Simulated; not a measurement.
# Sn2Pt: under pressure, part 3 of 4

How does Sn2Pt compress? Cell and atoms are relaxed at 6 pressures between -2 and 40 GPa.

DFT PBEsol, scalar-relativistic, plane waves, PAW. Earlier steps stand in the parts before.

**10. 10 GPa**

The COD entry's cell or inner coordinates are ideal or old and differ from later refinements, so a difference from it is no clean test against experiment.

File input.yaml:

```yaml
crystal:
  lattice:
    - [0.0, 3.1433219481, 3.1433219481]
    - [3.1433219481, 0.0, 3.1433219481]
    - [3.1433219481, 3.1433219481, 0.0]
  atoms:
    - { symbol: Sn, position: [0.25, 0.25, 0.25] }
    - { symbol: Sn, position: [0.75, 0.75, 0.75] }
    - { symbol: Pt, position: [0.0, 0.0, 0.0] }
basis:
  ecutwfc: 420
kpoints:
  mp_grid: { grid: [12, 12, 12] }
hamiltonian:
  xc: pbesol
scf:
  occupations: { method: gaussian, width: 0.1 }
output:
  forces: true
  stress: true
  eigenvalues: true
relax:
  adjacent_minimum: "off"
  f_tol: 0.008
  max_steps: 50
  cell: { stress_tol: 0.08, p_target: 10.0 }
```

The run is started by

```
$ dft run input.yaml --threads 1 --pin off --max-ram 1331MiB --backend cpu --events-out ev --progress --plain --runs-dir out
```

What it wrote:

```text
Warning: RAYON_NUM_THREADS=1 ignored (pool sized by the plan → 1); use --threads N
Engine: dft, aarch64-unknown-linux-gnu
Pseudopotentials: kind: paw
Pseudopotential: Sn, paw, valence charge 14, recommended cutoff 420 eV (normal), Sn.paw
Pseudopotential: Pt, paw, valence charge 18, recommended cutoff 420 eV (normal), Pt.paw
Functional definition: PBEsol
  exchange = pbesol_x
  correlation = pbesol_c
Crystal: 3 atoms, lattice volume = 62.115 Å³
Basis set: ecut = 420 eV, 1243 PW (Γ), exchange–correlation on 60×60×60 points (8 copies of the dense FFT grid, shifted against one another)
Bands: 28, of which v1, the nominal top of the filled ones, is band 23 counted from 1 (22 counted from 0)
Symmetry: 48 space group operations
Space group: Fm-3m (ITA 225), of the structure as read, at distance tolerance 4.0e-5 Å
k-points: 72 of 1728
Non-local potential: Sn, projectors of the file, l = 0: 2, l = 1: 2, l = 2: 2, l = 3: 2
Non-local potential: Pt, projectors of the file, l = 0: 3, l = 1: 2, l = 2: 2, l = 3: 1
PAW form: soft (Blöchl's): semilocal exchange-correlation on the pseudo side does not see the compensation charge
PAW frozen core: Sn, regenerated for the run's functional, and the local potential with it (the file was generated under x = pbe(κ = 0.804, μ = 0.2195149727645171), c = pbe(β = 0.06672455060314922))
PAW frozen core: Pt, regenerated for the run's functional, and the local potential with it (the file was generated under x = pbe(κ = 0.804, μ = 0.2195149727645171), c = pbe(β = 0.06672455060314922))
PAW one-centre angular grid: Sn, 590 points (default); XC on 64 Gauss nodes
PAW one-centre angular grid: Pt, 590 points (default); XC on 64 Gauss nodes
Initial density: superposition of atomic densities (neutral atoms: chi_scale 0, normalization atom), corrected by the library's trained network
Initial wavefunctions: pseudopotential atomic-orbital guess
Functional: x = pbesol(κ = 0.804, μ = 0.12345679012345678), c = pbesol(β = 0.046)
SCF iter   1: F=—  HF=-24284.622385 eV  |F-HF|=—  |Δ(HF+E_count)|=         —  Δρ=3.41e-3  dr2=6.17e-3  ethr=1.77e-3  ⟨swp⟩=6.1  Hψ=8582  notcnv=0
preconditioner: auto → LDOS  [metal: Δε(μ)=0.003 eV  Ē_g=17.448 eV  σ=0.100 eV  W_gap=0.02  n_scr=14 (ndim 8)  ℏωp=29.0 eV  f_vac=0.036  D(μ)=1.29/eV (n_scr^D=8)  β→1.0]
SCF iter   2: F=—  HF=-24284.620771 eV  |F-HF|=—  |Δ(HF+E_count)|=   1.61e-3  Δρ=2.47e-3  dr2=2.66e-3  ethr=1.34e-5  ⟨swp⟩=2.0  Hψ=4272  notcnv=0  defer=47
SCF iter   3: F=—  HF=-24284.619000 eV  |F-HF|=—  |Δ(HF+E_count)|=   1.77e-3  Δρ=2.42e-4  dr2=4.28e-5  ethr=5.78e-6  ⟨swp⟩=2.0  Hψ=3337  notcnv=0  defer=47
SCF iter   4: F=—  HF=-24284.618992 eV  |F-HF|=—  |Δ(HF+E_count)|=   7.59e-6  Δρ=1.94e-5  dr2=2.79e-7  ethr=9.31e-8  ⟨swp⟩=2.0  Hψ=3315  notcnv=0  defer=47
iter 5 did not close the SCF: its close was put off for the readings that it lacked (scf_convergence_deferred on its scf_iter line)
SCF iter   5: F=-24284.618992 eV  HF=-24284.618992 eV  |F-HF|=3.46e-8  |Δ(HF+E_count)|=   1.97e-8  Δρ=8.73e-6  dr2=4.49e-8  ethr=6.07e-10  ⟨swp⟩=2.0  Hψ=3627  notcnv=0  defer=47
SCF iter   6: F=-24284.618992 eV  HF=-24284.618992 eV  |F-HF|=3.20e-9  |Δ(HF+E_count)|=   8.73e-9  Δρ=2.26e-6  dr2=3.82e-9  ethr=9.75e-11  ⟨swp⟩=4.8  Hψ=8710  notcnv=0
SCF 1 converged in 6 iterations: F = -24284.618992 eV  dr2 = 3.82e-9
relax step   1: F+E_penalty+E_count = -24284.61899241 eV  Δ(F+E_penalty+E_count) = +0.000e0 eV  max|allowed force component| = 4.318e-17 eV/Å  Δτ_max = 0.0000 Å  P = +10.357 GPa  Ω = 62.115 Å³  (6 SCF iters, dr2 threshold 1.00e-7 eV, accepted)
[... 10 lines left out ...]
relax step   2: F+E_penalty+E_count = -24284.64649603 eV  Δ(F+E_penalty+E_count) = -2.750e-2 eV  max|allowed force component| = 8.635e-17 eV/Å  Δτ_max = 0.0000 Å  P = +9.237 GPa  Ω = 62.569 Å³  energy of the carried Pulay correction = -2.535e-4 eV  (4 SCF iters, dr2 threshold 3.00e-7 eV, rejected (line search))
[... 18 lines left out ...]
relax step   4: F+E_penalty+E_count = -24284.62815856 eV  Δ(F+E_penalty+E_count) = -9.439e-5 eV  max|allowed force component| = 6.785e-17 eV/Å  Δτ_max = 0.0000 Å  P = +9.996 GPa  Ω = 62.259 Å³  stress off target by 3.96e-3 GPa  SCF on the basis re-selected at this cell (its energy is not comparable with the rows above)  (3 SCF iters)
[... 1 line left out ...]
SCF converged after 3 iterations
Free energy (F): -24284.628159 eV
Harris-Foulkes:  -24284.628159 eV  (|F-HF|=1.82e-11)
Internal energy: -24284.621570 eV  (E = F + TS)
E sigma→0 (E₀):  -24284.624864 eV
Entropy (-TS):   -0.006589 eV (-2.196 meV/atom)
Fermi energy:    15.788180 eV
--- Per-component energies (eV) ---
  E_band       = -321.263775
  E_kinetic    = 1021.275352
  E_local      = -3634.335097  (includes V_loc(G=0)·N_el)
  E_nonlocal   = 142.328349
  E_hartree    = 1829.400353
  E_xc         = -1022.067947
  E_vxc        = -500.929003  (∫ρ·V_xc dr)
  E_paw        = -17451.473754  (= ΣΔE_a)
  E_vpaw       = -1008.404411  (= ΣTr[D̂ρ^β])
  E_aug_tail   = 0.000187  (compensation charges beyond the density's cutoff)
  E_ewald      = -5170.605674
  E_core_change = 0.856661  (= ΣΔE_core)
  E_smearing   = -0.006589  (= −TS)
  E_closure    = 0.000000  (closes the sum)
  Σ components = -24284.628159   (vs F -24284.628159, Δ=0.00e0)
--- Forces (eV/Å), atoms counted from 1 ---
  atom   1  Sn     0.00000000     0.00000000     0.00000000
  atom   2  Sn    -0.00000000    -0.00000000    -0.00000000
  atom   3  Pt    -0.00000000     0.00000000    -0.00000000
  max |Σ_I F_I| component: 5.09e-17 eV/Å
--- Stress (GPa, compression-positive) ---
        9.996037       0.000000      -0.000000
        0.000000       9.996037       0.000000
       -0.000000       0.000000       9.996037
  P = ⅓ Tr σ = 9.9960 GPa (99.960 kbar)
--- Band table (eV; the first three rows and the last of 72) ---
[... 4 lines left out ...]
--- Relaxed structure (3 steps of the walk, 2 accepted, 1 SCFs on fresh bases) ---
  F+E_penalty+E_count = -24284.62815856 eV   max|allowed force component| = 6.785e-17 eV/Å   (the final SCF, on the basis selected at the relaxed cell)
  cell:  # Å, volume = 62.2591 Å³
    - [-4.7769112808396074e-36, 3.1457506810987734, 3.1457506810987734]
    - [3.1457506810987734, 7.643058049343384e-35, 3.1457506810987734]
    - [3.1457506810987734, 3.1457506810987734, 1.8629953995274498e-34]
  atoms:
    - { symbol: Sn, position: [0.25, 0.25, 0.25] }
    - { symbol: Sn, position: [0.75, 0.75, 0.75] }
    - { symbol: Pt, position: [-1.2206237936916168e-35, 1.4120941927020665e-35, 1.6514321914651288e-35] }
```

It took 32 s on 1 thread of an Arm CPU, shared host; peak memory 0.41 GiB.

Step by step:

```csv
step,E - E(step 1) (eV/cell),largest force component (eV/Å),pressure (GPa),volume (Å³)
1,0.0000,0.0000,10.36,62.12
2,-0.0275,0.0000,9.24,62.57
3,-0.0091,0.0000,10.00,62.26
4,-0.0092,0.0000,10.00,62.26
```

Step 1 is the start. Step 4 repeats the geometry before it on a plane-wave basis chosen anew for that cell, so its energy need not be comparable with the rows above. Step 2 was tried and not accepted.

Lengths and angles in the start's conventional setting:

«Before» is this run's own start.

|  | before | after | change |
| --- | --- | --- | --- |
| a (Å) | 6.287 | 6.292 | +0.1 % |
| b (Å) | 6.287 | 6.292 | +0.1 % |
| c (Å) | 6.287 | 6.292 | +0.1 % |
| volume (Å³/atom) | 20.71 | 20.75 | +0.2 % |
| shortest distance (Å) | 2.722 | 2.724 | +0.1 % |
| space group (0.01 Å) | Fm-3m | Fm-3m | same |

Forces and stress were held to the start's 48 operations: a distortion of lower symmetry was not tested.

**11. Changed: starting moments, xc lda, hubbard.sites [{species: Pt, l: d, u_eff: 2.0}], hubbard.double_counting amf, spin_polarized true, ecutwfc left out**

File input.yaml:

```yaml
crystal:
  lattice:
    - [0.0, 3.1433219481, 3.1433219481]
    - [3.1433219481, 0.0, 3.1433219481]
    - [3.1433219481, 3.1433219481, 0.0]
  atoms:
    - { symbol: Sn, position: [0.25, 0.25, 0.25], spin: 3.0 }
    - { symbol: Sn, position: [0.75, 0.75, 0.75], spin: 3.0 }
    - { symbol: Pt, position: [0.0, 0.0, 0.0], spin: 1.0 }
kpoints:
  mp_grid: { grid: [12, 12, 12] }
hamiltonian:
  xc: lda
  hubbard: { sites: [{ species: Pt, l: d, u_eff: 2.0 }], double_counting: amf }
scf:
  occupations: { method: gaussian, width: 0.1 }
output:
  forces: true
  eigenvalues: true
  stress: true
relax:
  adjacent_minimum: "off"
  f_tol: 0.008
  max_steps: 50
  cell: { stress_tol: 0.08, p_target: 10.0 }
magnetization:
  spin_polarized: true
```

The run is started by

```
$ dft run input.yaml --threads 1 --pin off --max-ram 1331MiB --backend cpu --events-out ev --progress --plain --runs-dir out
```

What it wrote:

```text
Warning: RAYON_NUM_THREADS=1 ignored (pool sized by the plan → 1); use --threads N
Sn: projections on atomic orbitals take those of the free atom [Kr] 4d10 5s2 5p2, of charge +0.00 (hamiltonian.pseudopotentials.projection_atoms); the dataset's partial waves leave at most 5.0e-6 of an orbital's norm unspanned inside its sphere
Pt: projections on atomic orbitals take those of the free atom [Kr 4d10 4f14] 5s2 5p6 5d9 6s1, of charge +0.00 (hamiltonian.pseudopotentials.projection_atoms); the dataset's partial waves leave at most 9.1e-5 of an orbital's norm unspanned inside its sphere
[... 4 set-up lines as earlier in the session ...]
Functional definition: SPW92
  exchange = slater_x
  correlation = pw_c
Crystal: 3 atoms, lattice volume = 62.115 Å³
Basis set: ecut = 420 eV, 1243 PW (Γ)
Bands: 32, of which v1, the nominal top of the filled ones, is band 23 counted from 1 (22 counted from 0)
[... 2 set-up lines as earlier in the session ...]
Magnetic group: BNS 225.116 (UNI 1618), of the structure as read, at distance tolerance 4.0e-5 Å
k-points: 72 of 1728
[... 7 set-up lines as earlier in the session ...]
Initial density: superposition of atomic densities (chi_scale 0.1, normalization cell)
Starting moments: Σ|m| = 7 μB on 3 of 3 sites
[... 1 set-up line as earlier in the session ...]
Functional: x = slater, c = lda
SCF iter   1: F=—  HF=-24003.605573 eV  |F-HF|=—  |Δ(HF+E_count)|=         —  Δρ=1.53e-1 (↑1.53e-1 ↓1.42e-1)  dr2=1.80e0  dr2_m=1.20e1  M=0.396 μB ∫|m|=0.396 μB  β_m=0.30  ethr=3.10e-3  ⟨swp⟩=8.4  Hψ=21009  notcnv=0
preconditioner: auto → Kerker (q_TF=auto, 2.595 Å⁻¹)  [metal: Δε(μ)=0.038 eV  Ē_g=19.693 eV  σ=0.100 eV  W_gap=0.21  n_scr=14 (ndim 8)  ℏωp=29.0 eV  f_vac=0.002  D(μ)=1.04/eV (n_scr^D=8)]
spin=Collinear: Kerker preconditioning applied to the charge; magnetization (m = ρ↑ − ρ↓) channel mixes plain (no charge-response kernel on spin).
SCF iter   2: F=—  HF=-24004.419905 eV  |F-HF|=—  |Δ(HF+E_count)|=   8.14e-1  Δρ=1.07e-1 (↑1.07e-1 ↓1.01e-1)  dr2=5.94e-1  dr2_m=5.99e0  M=0.295 μB ∫|m|=0.295 μB  β_m=0.30  ethr=3.10e-3  ⟨swp⟩=2.0  Hψ=6572  notcnv=0  defer=303
SCF iter   3: F=—  HF=-24004.854217 eV  |F-HF|=—  |Δ(HF+E_count)|=   4.34e-1  Δρ=7.30e-2 (↑7.26e-2 ↓7.30e-2)  dr2=1.64e-1  dr2_m=2.99e0  M=0.213 μB ∫|m|=0.213 μB  β_m=0.30  ethr=1.29e-3  ⟨swp⟩=2.0  Hψ=6090  notcnv=0  defer=411
SCF iter   4: F=—  HF=-24005.101642 eV  |F-HF|=—  |Δ(HF+E_count)|=   2.47e-1  Δρ=5.13e-2 (↑5.09e-2 ↓5.13e-2)  dr2=1.44e-2  dr2_m=1.49e0  M=0.162 μB ∫|m|=0.162 μB  β_m=0.30  ethr=3.57e-4  ⟨swp⟩=2.1  Hψ=6811  notcnv=0  defer=437
SCF iter   5: F=—  HF=-24005.244774 eV  |F-HF|=—  |Δ(HF+E_count)|=   1.43e-1  Δρ=3.63e-2 (↑3.59e-2 ↓3.63e-2)  dr2=8.14e-3  dr2_m=7.41e-1  M=0.128 μB ∫|m|=0.128 μB  β_m=0.30  ethr=3.13e-5  ⟨swp⟩=1.5  Hψ=4708  notcnv=0  defer=437
SCF iter   6: F=—  HF=-24005.318741 eV  |F-HF|=—  |Δ(HF+E_count)|=   7.40e-2  Δρ=2.58e-2 (↑2.58e-2 ↓2.52e-2)  dr2=8.53e-4  dr2_m=3.69e-1  M=0.101 μB ∫|m|=0.101 μB  β_m=0.30  ethr=1.77e-5  ⟨swp⟩=2.0  Hψ=7523  notcnv=0  defer=437
SCF iter   7: F=—  HF=-24005.355308 eV  |F-HF|=—  |Δ(HF+E_count)|=   3.66e-2  Δρ=1.81e-2 (↑1.81e-2 ↓1.80e-2)  dr2=2.89e-4  dr2_m=1.85e-1  M=0.078 μB ∫|m|=0.078 μB  β_m=0.30  ethr=1.85e-6  ⟨swp⟩=2.1  Hψ=6535  notcnv=0  defer=437
Mixer restart at iter 7: flushing history
spin-set hold released at iteration 7 (site moments contracting): the magnetisation degrees of freedom join the quasi-Newton model from the next iteration; the mixer history was flushed
SCF iter   8: F=—  HF=-24005.374182 eV  |F-HF|=—  |Δ(HF+E_count)|=   1.89e-2  Δρ=1.28e-2 (↑1.27e-2 ↓1.28e-2)  dr2=1.93e-4  dr2_m=9.25e-2  M=0.059 μB ∫|m|=0.059 μB  β_m=0.65  ethr=6.29e-7  ⟨swp⟩=2.0  Hψ=6144  notcnv=0  defer=437
SCF iter   9: F=—  HF=-24005.394247 eV  |F-HF|=—  |Δ(HF+E_count)|=   2.01e-2  Δρ=3.21e-4 (↑2.79e-4 ↓3.21e-4)  dr2=3.08e-5  dr2_m=4.75e-5  M=0.005 μB ∫|m|=0.005 μB  β_m=0.82  ethr=4.20e-7  ⟨swp⟩=2.1  Hψ=7440  notcnv=0  defer=437
SCF iter  10: F=—  HF=-24005.394293 eV  |F-HF|=—  |Δ(HF+E_count)|=   4.57e-5  Δρ=1.04e-4 (↑9.10e-5 ↓1.04e-4)  dr2=1.17e-5  dr2_m=4.20e-6  M=0.001 μB ∫|m|=0.001 μB  β_m=0.91  ethr=6.69e-8  ⟨swp⟩=1.6  Hψ=5553  notcnv=0  defer=437
SCF iter  11: F=—  HF=-24005.394298 eV  |F-HF|=—  |Δ(HF+E_count)|=   4.61e-6  Δρ=2.27e-5 (↑2.27e-5 ↓2.24e-5)  dr2=3.02e-6  dr2_m=4.47e-10  M=-0.000 μB ∫|m|=0.000 μB  β_m=0.96  ethr=2.54e-8  ⟨swp⟩=1.9  Hψ=5594  notcnv=0  defer=437
SCF iter  12: F=—  HF=-24005.394298 eV  |F-HF|=—  |Δ(HF+E_count)|=   6.07e-8  Δρ=1.51e-5 (↑1.35e-5 ↓1.51e-5)  dr2=7.57e-7  dr2_m=5.16e-9  M=-0.000 μB ∫|m|=0.000 μB  β_m=0.93  ethr=6.57e-9  ⟨swp⟩=2.0  Hψ=4941  notcnv=0  defer=437
iter 13 did not close the SCF: its close was put off for a magnetic moment that had not settled (scf_convergence_deferred on its scf_iter line)
SCF iter  13: F=-24005.394298 eV  HF=-24005.394298 eV  |F-HF|=2.75e-8  |Δ(HF+E_count)|=   4.53e-8  Δρ=3.65e-6 (↑3.65e-6 ↓2.77e-6)  dr2=4.44e-8  dr2_m=1.45e-9  M=-0.000 μB ∫|m|=0.000 μB  β_m=0.97  ethr=2.17e-10  ⟨swp⟩=7.9  Hψ=20581  notcnv=0
iter 14 did not close the SCF: its close was put off until two iterations running show no level that it waits for move by more than its bar (scf_convergence_deferred on its scf_iter line)
SCF iter  14: F=-24005.394298 eV  HF=-24005.394298 eV  |F-HF|=8.51e-10  |Δ(HF+E_count)|=   6.38e-9  Δρ=7.81e-7 (↑7.81e-7 ↓6.85e-7)  dr2=1.06e-9  dr2_m=7.81e-12  M=0.000 μB ∫|m|=0.000 μB  β_m=0.96  ethr=9.65e-11  ⟨swp⟩=1.8  Hψ=12474  notcnv=0
SCF iter  15: F=-24005.394298 eV  HF=-24005.394298 eV  |F-HF|=1.24e-10  |Δ(HF+E_count)|=  5.28e-10  Δρ=2.42e-7 (↑2.21e-7 ↓2.42e-7)  dr2=1.45e-10  dr2_m=4.08e-12  M=0.000 μB ∫|m|=0.000 μB  ethr=2.30e-12  ⟨swp⟩=1.0  Hψ=12076  notcnv=0
WARN: the starting moments were not kept: the SCF closed with an absolute magnetisation of 1.4e-6 μB, where they sum to 7 μB in size (3 sites). That is at most 0.1 of that sum. Measured as dr2_m measures the in/out step, that magnetisation stands 1.5e-13 eV from none, at or under the dr2_threshold of 1.0e-7 eV: it is no larger than a step whose dr2_m would equal this threshold. The system may hold no moment; this SCF shows only that its start led to no more than that. To try another start: raise the starting moments (crystal.atoms[].spin, magnetization.per_species, magnetization.initial_magnetization, or on a non-collinear deck that types none of these the spinor_matrix: blocks that start its atoms; where the total moment is fixed, keep their sum and leave initial_magnetization as it is; typed ones take the place of any that the run laid by itself, positive ones on a crystal's lanthanoids without a Hubbard term where scf.initial_density.shell_occupations: [] is typed) or, if the notice of its spin-set hold's release reads "site moments contracting" or "site moments show no strong build", lengthen the hold (scf.mixing.spin_hold: { on: { confirm: 4 } }). Each may lead to a state that holds a moment. A second SCF, from the converged charge density, with the starting moments and any scf.initial_density.shell_occupations laid on it anew, would have followed, and was not run: the deck does not ask for one (magnetization.retry_lost_moments is false, the default). To let it run, set magnetization.retry_lost_moments: true and run the deck again, where that key's refused combinations let it; where memory then withholds it, that run's warning says so.
SCF 1 converged in 15 iterations: F = -24005.394298 eV  dr2 = 1.45e-10
relax step   1: F+E_penalty+E_count = -24005.39429770 eV  Δ(F+E_penalty+E_count) = +0.000e0 eV  max|allowed force component| = 3.007e-17 eV/Å  Δτ_max = 0.0000 Å  P = +7.455 GPa  Ω = 62.115 Å³  (15 SCF iters, dr2 threshold 1.00e-7 eV, accepted)
[... 18 lines left out ...]
relax step   2: F+E_penalty+E_count = -24005.16455675 eV  Δ(F+E_penalty+E_count) = +2.297e-1 eV  max|allowed force component| = 2.159e-17 eV/Å  Δτ_max = 0.0000 Å  P = +16.354 GPa  Ω = 58.943 Å³  energy of the carried Pulay correction = +1.581e-3 eV  (7 SCF iters, dr2 threshold 3.00e-7 eV, rejected (line search))
[... 30 lines left out ...]
relax step   4: F+E_penalty+E_count = -24005.33990572 eV  Δ(F+E_penalty+E_count) = +4.171e-3 eV  max|allowed force component| = 1.365e-16 eV/Å  Δτ_max = 0.0000 Å  P = +10.005 GPa  Ω = 61.105 Å³  energy of the carried Pulay correction = +4.943e-4 eV  (6 SCF iters, dr2 threshold 7.56e-8 eV, accepted)
[... 11 lines left out ...]
relax step   5: F+E_penalty+E_count = -24005.33941335 eV  Δ(F+E_penalty+E_count) = +4.924e-4 eV  max|allowed force component| = 1.087e-16 eV/Å  Δτ_max = 0.0000 Å  P = +10.008 GPa  Ω = 61.105 Å³  stress off target by 8.14e-3 GPa  SCF on the basis re-selected at this cell (its energy is not comparable with the rows above)  (5 SCF iters)
[... 1 line left out ...]
SCF converged after 5 iterations
Magnetization: -0.0000 μB (23.0000 up, 23.0000 down)
Absolute magnetization: 0.0000 μB (∫|ρ↑−ρ↓|, with the PAW one-centre terms)
Spin contamination: 0.0000 ħ² per cell (⟨S²⟩ above its minimum at these occupations)
Per-site moments (μB) at R_I (Å): [(-4.854634773610244e-9, 1.1167891308606366), (-4.854634796532572e-9, 1.1167891308606366), (-3.604729053771108e-9, 1.1167891308606366)]
Free energy (F): -24005.339413 eV
Harris-Foulkes:  -24005.339413 eV  (|F-HF|=2.55e-11)
Internal energy: -24005.332526 eV  (E = F + TS)
E sigma→0 (E₀):  -24005.335970 eV
Entropy (-TS):   -0.006887 eV (-2.296 meV/atom)
Fermi energy:    15.996596 eV
--- Per-component energies (eV) ---
  E_band       = -314.737785
  E_kinetic    = 1024.856591
  E_local      = -3598.036649  (includes V_loc(G=0)·N_el)
  E_nonlocal   = 151.405288
  E_hartree    = 1812.859795
  E_xc         = -1022.456768
  E_vxc        = -505.526671  (∫ρ·V_xc dr)
  E_hubbard    = -0.021552  (on-site DFT+U / exact-exchange correction)
  E_vhub       = -0.043105  (the Hubbard potential's part of the band-sum identity)
  E_paw        = -17172.309426  (= ΣΔE_a)
  E_vpaw       = -1013.113074  (= ΣTr[D̂ρ^β])
  E_aug_tail   = 0.000196  (compensation charges beyond the density's cutoff)
  E_ewald      = -5202.943667
  E_core_change = 1.313666  (= ΣΔE_core)
  E_smearing   = -0.006887  (= −TS)
  E_closure    = 0.000000  (closes the sum)
  Σ components = -24005.339413   (vs F -24005.339413, Δ=0.00e0)
DFT+U double counting: amf (around mean field; hamiltonian.hubbard.double_counting)
--- Forces (eV/Å), atoms counted from 1 ---
  atom   1  Sn     0.00000000     0.00000000     0.00000000
  atom   2  Sn    -0.00000000    -0.00000000    -0.00000000
  atom   3  Pt    -0.00000000     0.00000000     0.00000000
  max |Σ_I F_I| component: 2.78e-17 eV/Å
--- Stress (GPa, compression-positive) ---
       10.008139       0.000000       0.000000
        0.000000      10.008139       0.000000
        0.000000       0.000000      10.008139
  P = ⅓ Tr σ = 10.0081 GPa (100.081 kbar)
--- Band table (eV; the first three rows and the last of 144) ---
[... 4 lines left out ...]
Occupation matrices written to <dir>
--- Relaxed structure (4 steps of the walk, 3 accepted, 1 SCFs on fresh bases) ---
  F+E_penalty+E_count = -24005.33941335 eV   max|allowed force component| = 1.087e-16 eV/Å   (the final SCF, on the basis selected at the relaxed cell)
  cell:  # Å, volume = 61.1054 Å³
    - [3.057223219737354e-34, 3.126198813723329, 3.126198813723329]
    - [3.126198813723329, 1.0891357720314324e-33, 3.126198813723329]
    - [3.126198813723329, 3.126198813723329, 2.4839938660365997e-34]
  atoms:
    - { symbol: Sn, position: [0.25, 0.25, 0.25] }
    - { symbol: Sn, position: [0.75, 0.75, 0.75] }
    - { symbol: Pt, position: [-2.260414432762254e-35, -1.430709370383638e-35, 7.07376751899717e-36] }
```

Run time: 1.9 min. Hardware: 1 thread of an Arm CPU, shared host; peak memory 0.57 GiB.

| run | ending | energy change | pressure (GPa) | gap (eV) | force (eV/Å) | cycles | time |
| --- | --- | --- | --- | --- | --- | --- | --- |
| step 10 | converged | - | 10.0 | 0.00 | 0.00 | - | 32 s |
| variant | converged | not comparable | 10.0 | 0.00 | 0.00 | - | 1.9 min |

After a change of functional the difference of the totals has no physical meaning; the final volume goes from 62.26 to 61.11 Å³. The spin polarisation and Hubbard U changed too. Cost: 1.9 min against 32 s.

(Continued in part 4 of 4.)
